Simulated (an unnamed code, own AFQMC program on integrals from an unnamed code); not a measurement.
# The germanium atom (triplet): quantum Monte Carlo beside coupled cluster, cc-pVQZ

How near does AFQMC come to the top of the ladder for the germanium atom (triplet)?

Computed with the unnamed code, Gaussian basis, and an in-house AFQMC program on its integrals; all values are calculated. Level: cc-pVQZ, frozen cores.

The runs, in order: Full CI; PBE (unrestricted); CCSD(T) on UHF; r2SCAN (unrestricted); PBE0 (unrestricted); B3LYP (unrestricted); wB97M-V (unrestricted); B2PLYP (unrestricted); Full CI; Full CI (quintet); CCSDT(Q) on UHF; Phaseless AFQMC, CISD trial on UHF; Phaseless AFQMC, single-determinant trial on UHF; Free-projection AFQMC, CISD trial on UHF.

**1. The atom**

A free atom, in its lowest state of this spin that the program finds. No spin-orbit coupling is included. The filled d shell of Ge may be among the frozen orbitals whatever the setting's name suggests; the logs give the count.

1 atom, charge 0, spin multiplicity 3.

**2. Full CI**

Contents of in.yaml:

```yaml
crystal:
  periodic: [false, false, false]
  atoms:
    - {symbol: Ge, position_ang: [0.000000, 0.000000, 0.000000]}
basis:
  gaussian: {orbitals: cc-pVQZ}
magnetization: {spin_polarized: false, initial_magnetization: 2}
correlation: {method: fci, electrons: outside_noble_gas}
```

Launch:

```console
> dft run in.yaml --threads 1 --pin off --events-out ev --progress --plain --max-ram 16896MiB --backend cuda --devices 0, --max-vram 18GiB
```

The program printed:

```text
Functional definition: HF
  name "HF"
  cite "Fock, Z. Phys. 61, 126 (1930) doi:10.1007/BF01340294"
  parent pbe
  exchange = exact_x
  correlation = 0
651 factors; integrals over basis functions are off by at most 3.7e-8 eV
mean field evaluation 1: about -56473.0839 eV, gradient 3.7e0 eV
mean field evaluation 2: about -56473.0840 eV, gradient 3.7e0 eV
mean field evaluation 4: about -56473.4130 eV, gradient 8.3e-1 eV
mean field evaluation 8: about -56473.4148 eV, gradient 2.5e-2 eV
mean field evaluation 16: about -56473.4179 eV, gradient 4.0e-1 eV
mean field evaluation 32: about -56473.4148 eV, gradient 1.8e-3 eV
mean field -56473.41480626 eV, -2075.3597150747 hartree, gradient 5.9e-7 eV, S^2 2.000000; 3 other end points of the search recorded, 0 dependent functions left out
mean field evaluation 64: about -56473.5221 eV, gradient 1.6e-1 eV
14 core orbitals not correlated: weight in the atoms' cores, before any rotation towards them, 1.000 or more for the frozen orbitals, at most 0.000 for the correlated occupied ones
reference -56473.41480626 eV, -2075.3597150747 hartree; 3, 1 occupied and 51, 53 virtual orbitals, 651 factors
state -56475.40840654 eV, -2075.4329785335 hartree
Total energy: -56475.40840654 eV, -2075.4329785335 hartree
```

It took 19 s on 1 × NVIDIA H100 80GB HBM3 with 1 thread of AMD EPYC 7R13 (Zen 3), shared host; peak host memory 1.6 GiB.

From the report: 255,340 determinants, symmetry B2g.

**3. PBE (unrestricted)**

Contents of in.yaml:

```yaml
crystal:
  periodic: [false, false, false]
  atoms:
    - {symbol: Ge, position_ang: [0.000000, 0.000000, 0.000000]}
basis:
  gaussian: {orbitals: cc-pVQZ}
magnetization: {spin_polarized: true, initial_magnetization: 2}
hamiltonian: {xc: {name: PBE}}
output: {orbitals: {seedname: orbitals}}
```

Launch:

```console
> dft run in.yaml --threads 1 --pin off --events-out ev --progress --plain --max-ram 5632MiB --backend cpu
```

The program printed:

```text
Functional definition: PBE
  name "PBE"
  cite "Perdew, Burke & Ernzerhof, Phys. Rev. Lett. 77, 3865 (1996) doi:10.1103/PhysRevLett.77.3865"
  parent pbe
  parameter kappa = 0.804
  parameter beta = 0.06672455060314922
  exchange = pbe_x(kappa = kappa, mu = beta*pi^2/3)
  correlation = pbe_c(beta = beta)
401 factors; their error is unknown
mean field evaluation 1: about -56508.1553 eV, gradient 9.9e0 eV
mean field evaluation 2: about -56508.2384 eV, gradient 9.4e0 eV
mean field evaluation 4: about -56508.3609 eV, gradient 1.5e-1 eV
mean field evaluation 8: about -56508.3590 eV, gradient 3.0e-4 eV
mean field evaluation 16: about -56508.3590 eV, gradient 5.8e-5 eV
mean field -56508.35896374 eV, -2076.6438891760 hartree, gradient 2.8e-5 eV, S^2 2.002159; 1 other end points of the search recorded, 0 dependent functions left out
reference -56508.35899273 eV, -2076.6438902414 hartree; 17, 15 occupied and 51, 53 virtual orbitals, 401 factors
Total energy: -56508.35899273 eV, -2076.6438902414 hartree
```

It took 0.91 s on 1 thread of AMD EPYC 7R13 (Zen 3), shared host; peak memory 1.6 GiB.

From the report: ⟨S²⟩ of the determinant 2.002 (pure triplet: 2.00).

**4. CCSD(T) on UHF**

in.yaml, as its differences from that of step 3:

```diff
@@ -7,3 +7,2 @@
 magnetization: {spin_polarized: true, initial_magnetization: 2}
-hamiltonian: {xc: {name: PBE}}
-output: {orbitals: {seedname: orbitals}}
+correlation: {method: ccsd_t, electrons: outside_noble_gas, hamiltonian_folder: ham}
```

Launch:

```console
> dft run in.yaml --threads 1 --pin off --events-out ev --progress --plain --max-ram 16896MiB --backend cuda --devices 0, --max-vram 18GiB
```

The program printed (excerpt; [...] marks lines left out):

```text
Functional definition: HF
  name "HF"
  cite "Fock, Z. Phys. 61, 126 (1930) doi:10.1007/BF01340294"
  parent pbe
[...]
432 factors; integrals over basis functions are off by at most 1.1e-4 eV
[...]
mean field -56473.52016056 eV, -2075.3635867738 hartree, gradient 2.6e-6 eV, S^2 2.011313; 4 other end points of the search recorded, 0 dependent functions left out
14 core orbitals not correlated: weight in the atoms' cores, before any rotation towards them, 1.000 or more for the frozen orbitals, at most 0.000 for the correlated occupied ones
reference -56473.52016056 eV, -2075.3635867738 hartree; 3, 1 occupied and 51, 53 virtual orbitals, 432 factors
second order -1.45629419 eV of doubles, -0.00000000 eV of singles
cycle   1  -1.71054663 eV  change   -2.5e-1 eV  update   4.7e-2
[...]
cycle   8  -1.82685894 eV  change    8.9e-7 eV  update   1.3e-6
perturbative correction -0.05748155 eV, -0.0021124078 hartree
Total energy: -56475.40450105 eV, -2075.4328350094 hartree
```

Run time: 4.8 s. Hardware: 1 × NVIDIA H100 80GB HBM3 with 1 thread of AMD EPYC 7R13 (Zen 3), shared host; peak host memory 1.6 GiB.

From the report: ⟨S²⟩ of the determinant 2.011 (pure triplet: 2.00); correlation -1.8843 eV; T1 0.010; largest double amplitude 0.08.

This run also writes the integrals to the folder ham.

**5. r2SCAN (unrestricted)**

in.yaml, as its differences from that of step 4:

```diff
@@ -7,2 +7,2 @@
 magnetization: {spin_polarized: true, initial_magnetization: 2}
-correlation: {method: ccsd_t, electrons: outside_noble_gas, hamiltonian_folder: ham}
+hamiltonian: {xc: {name: r2SCAN}}
```

Launch:

```console
> dft run in.yaml --threads 1 --pin off --events-out ev --progress --plain --max-ram 5632MiB --backend cpu
```

The program printed (excerpt; [...] marks lines left out):

```text
Functional definition: r2SCAN
  name "r2SCAN"
  cite "Furness, Kaplan, Ning, Perdew & Sun, J. Phys. Chem. Lett. 11, 8208 (2020) doi:10.1021/acs.jpclett.0c02405"
  cite "Furness, Kaplan, Ning, Perdew & Sun, J. Phys. Chem. Lett. 11, 9248 (2020) doi:10.1021/acs.jpclett.0c03077"
  parent r2scan
[...]
401 factors; their error is unknown
[...]
mean field -56516.56024955 eV, -2076.9452808705 hartree, gradient 6.5e-5 eV, S^2 2.005225; 7 other end points of the search recorded, 0 dependent functions left out
reference -56516.56026298 eV, -2076.9452813641 hartree; 17, 15 occupied and 51, 53 virtual orbitals, 401 factors
Total energy: -56516.56026298 eV, -2076.9452813641 hartree
```

Wall time 4.5 s (1 thread of AMD EPYC 7R13 (Zen 3), shared host); peak memory 1.6 GiB.

From the report: ⟨S²⟩ of the determinant 2.005 (pure triplet: 2.00).

**6. PBE0 (unrestricted)**

in.yaml, as its differences from that of step 5:

```diff
@@ -7,2 +7,3 @@
 magnetization: {spin_polarized: true, initial_magnetization: 2}
-hamiltonian: {xc: {name: r2SCAN}}
+hamiltonian: {xc: {name: PBE0}}
+output: {orbitals: {seedname: orbitals}}
```

Same command.

The program printed:

```text
Functional definition: PBE0
  name "PBE0"
  cite "Adamo & Barone, J. Chem. Phys. 110, 6158 (1999) doi:10.1063/1.478522"
  cite "Perdew, Burke & Ernzerhof, Phys. Rev. Lett. 77, 3865 (1996) doi:10.1103/PhysRevLett.77.3865"
  parent pbe
  parameter a = 0.25
  parameter kappa = 0.804
  parameter beta = 0.06672455060314922
  exchange = (1 - a)*pbe_x(kappa = kappa, mu = beta*pi^2/3) + a*exact_x
  correlation = pbe_c(beta = beta)
479 factors; their error is unknown
mean field evaluation 1: about -56509.5357 eV, gradient 5.6e0 eV
mean field evaluation 2: about -56509.5999 eV, gradient 3.9e0 eV
mean field evaluation 4: about -56509.6207 eV, gradient 1.2e-1 eV
mean field evaluation 8: about -56509.8171 eV, gradient 2.6e-3 eV
mean field -56509.81710178 eV, -2076.6974747607 hartree, gradient 5.4e-6 eV, S^2 2.003466; 0 other end points of the search recorded, 0 dependent functions left out
reference -56509.81712412 eV, -2076.6974755818 hartree; 17, 15 occupied and 51, 53 virtual orbitals, 479 factors
Total energy: -56509.81712412 eV, -2076.6974755818 hartree
```

It took 0.69 s on 1 thread of AMD EPYC 7R13 (Zen 3), shared host; peak memory 1.6 GiB.

From the report: ⟨S²⟩ of the determinant 2.003 (pure triplet: 2.00).

**7. B3LYP (unrestricted)**

in.yaml, as its differences from that of step 6:

```diff
@@ -7,3 +7,2 @@
 magnetization: {spin_polarized: true, initial_magnetization: 2}
-hamiltonian: {xc: {name: PBE0}}
-output: {orbitals: {seedname: orbitals}}
+hamiltonian: {xc: {name: B3LYP}}
```

Same command.

The program printed (excerpt; [...] marks lines left out):

```text
Functional definition: B3LYP
  name "B3LYP"
  cite "Stephens, Devlin, Chabalowski & Frisch, J. Phys. Chem. 98, 11623 (1994) doi:10.1021/j100096a001"
  cite "Becke, Phys. Rev. A 38, 3098 (1988) doi:10.1103/PhysRevA.38.3098"
  cite "Lee, Yang & Parr, Phys. Rev. B 37, 785 (1988) doi:10.1103/PhysRevB.37.785"
  cite "Vosko, Wilk & Nusair, Can. J. Phys. 58, 1200 (1980) doi:10.1139/p80-159"
[...]
479 factors; their error is unknown
[...]
mean field -56518.26042795 eV, -2077.0077612743 hartree, gradient 3.5e-6 eV, S^2 2.002286; 1 other end points of the search recorded, 0 dependent functions left out
reference -56518.26057417 eV, -2077.0077666478 hartree; 17, 15 occupied and 51, 53 virtual orbitals, 479 factors
Total energy: -56518.26057417 eV, -2077.0077666478 hartree
```

Wall time 1.2 s (1 thread of AMD EPYC 7R13 (Zen 3), shared host); peak memory 1.6 GiB.

From the report: ⟨S²⟩ of the determinant 2.002 (pure triplet: 2.00).

**8. wB97M-V (unrestricted)**

in.yaml, as its differences from that of step 7:

```diff
@@ -7,2 +7,3 @@
 magnetization: {spin_polarized: true, initial_magnetization: 2}
-hamiltonian: {xc: {name: B3LYP}}
+hamiltonian: {xc: {name: wB97M-V}}
+output: {orbitals: {seedname: orbitals}}
```

Same command.

The program printed (excerpt; [...] marks lines left out):

```text
Functional definition: wB97M-V
  name "wB97M-V"
  cite "Mardirossian & Head-Gordon, J. Chem. Phys. 144, 214110 (2016) doi:10.1063/1.4952647"
  cite "Becke, J. Chem. Phys. 107, 8554 (1997) doi:10.1063/1.475007"
  cite "Vydrov & Van Voorhis, J. Chem. Phys. 133, 244103 (2010) doi:10.1063/1.3521275"
  # Of w^i u^j: cxij and so on, Table III.
[...]
  gx(w, u) = 1 - cx + cx01*u + cx10*w
  gss(w, u) = css00 + css04*u^4 + css10*w + css20*w^2 + css43*w^4*u^3
  gos(w, u) = cos00 + cos10*w + (cos20 + cos21*u)*w^2 + (cos60 + cos61*u)*w^6
[...]
      + integral(e_c_pw_mod_opposite_spin*gos(b97_w_opposite, b97_u_opposite)) + vv10(b, c)
471 factors; their error is unknown
82 factors; integrals over basis functions are off by at most 1.7e-4 eV
[...]
mean field -56513.93784309 eV, -2076.8489092106 hartree, gradient 3.1e-5 eV, S^2 2.002711; 0 other end points of the search recorded, 0 dependent functions left out
reference -56513.93787039 eV, -2076.8489102140 hartree; 17, 15 occupied and 51, 53 virtual orbitals, 471 factors
Total energy: -56513.93787039 eV, -2076.8489102140 hartree
```

Wall time 2.2 s (1 thread of AMD EPYC 7R13 (Zen 3), shared host); peak memory 1.6 GiB.

From the report: ⟨S²⟩ of the determinant 2.003 (pure triplet: 2.00).

**9. B2PLYP (unrestricted)**

Contents of in.yaml:

```yaml
crystal:
  periodic: [false, false, false]
  atoms:
    - {symbol: Ge, position_ang: [0.000000, 0.000000, 0.000000]}
basis:
  gaussian: {orbitals: cc-pVQZ}
magnetization: {spin_polarized: true, initial_magnetization: 2}
hamiltonian: {xc: {name: B2PLYP}}
correlation: {electrons: outside_noble_gas}
```

Launched as before.

The program printed (excerpt; [...] marks lines left out):

```text
Functional definition: B2PLYP
  name "B2PLYP"
  cite "Grimme, J. Chem. Phys. 124, 034108 (2006) doi:10.1063/1.2148954"
  cite "Becke, Phys. Rev. A 38, 3098 (1988) doi:10.1103/PhysRevA.38.3098"
  cite "Lee, Yang & Parr, Phys. Rev. B 37, 785 (1988) doi:10.1103/PhysRevB.37.785"
[...]
432 factors; integrals over basis functions are off by at most 1.1e-4 eV
[...]
mean field -56505.34979230 eV, -2076.5333041653 hartree, gradient 1.3e-6 eV, S^2 2.004779; 0 other end points of the search recorded, 0 dependent functions left out
14 core orbitals not correlated: weight in the atoms' cores, before any rotation towards them, 1.000 or more for the frozen orbitals, at most 0.000 for the correlated occupied ones
reference -56505.34988497 eV, -2076.5333075708 hartree; 3, 1 occupied and 51, 53 virtual orbitals, 432 factors
second order -1.83030472 eV of doubles, -0.00000000 eV of singles
Total energy: -56505.84406724 eV, -2076.5514684344 hartree
```

It took 1.1 s on 1 thread of AMD EPYC 7R13 (Zen 3), shared host; peak memory 1.6 GiB.

From the report: ⟨S²⟩ of the determinant 2.005 (pure triplet: 2.00).

**10. Full CI**

Contents of in.yaml:

```yaml
hamiltonian:
  integrals:
    folder: ../ham
correlation: {method: fci}
```

Launch:

```console
> dft run in.yaml --threads 1 --pin off --events-out ev --progress --plain --max-ram 16896MiB --backend cuda --devices 0, --max-vram 18GiB
```

The program printed:

```text
Functional definition: HF
  name "HF"
  cite "Fock, Z. Phys. 61, 126 (1930) doi:10.1007/BF01340294"
  parent pbe
  exchange = exact_x
  correlation = 0
reference -56473.52016056 eV, -2075.3635867738 hartree; 3, 1 occupied and 51, 53 virtual orbitals, 432 factors
state -56475.41947451 eV, -2075.4333852740 hartree
Total energy: -56475.41947451 eV, -2075.4333852740 hartree
```

Wall time 21 s (1 × NVIDIA H100 80GB HBM3 with 1 thread of AMD EPYC 7R13 (Zen 3), shared host); peak host memory 1.6 GiB.

From the report: 167,280 determinants.

(Part 1 of 2 ends here.)
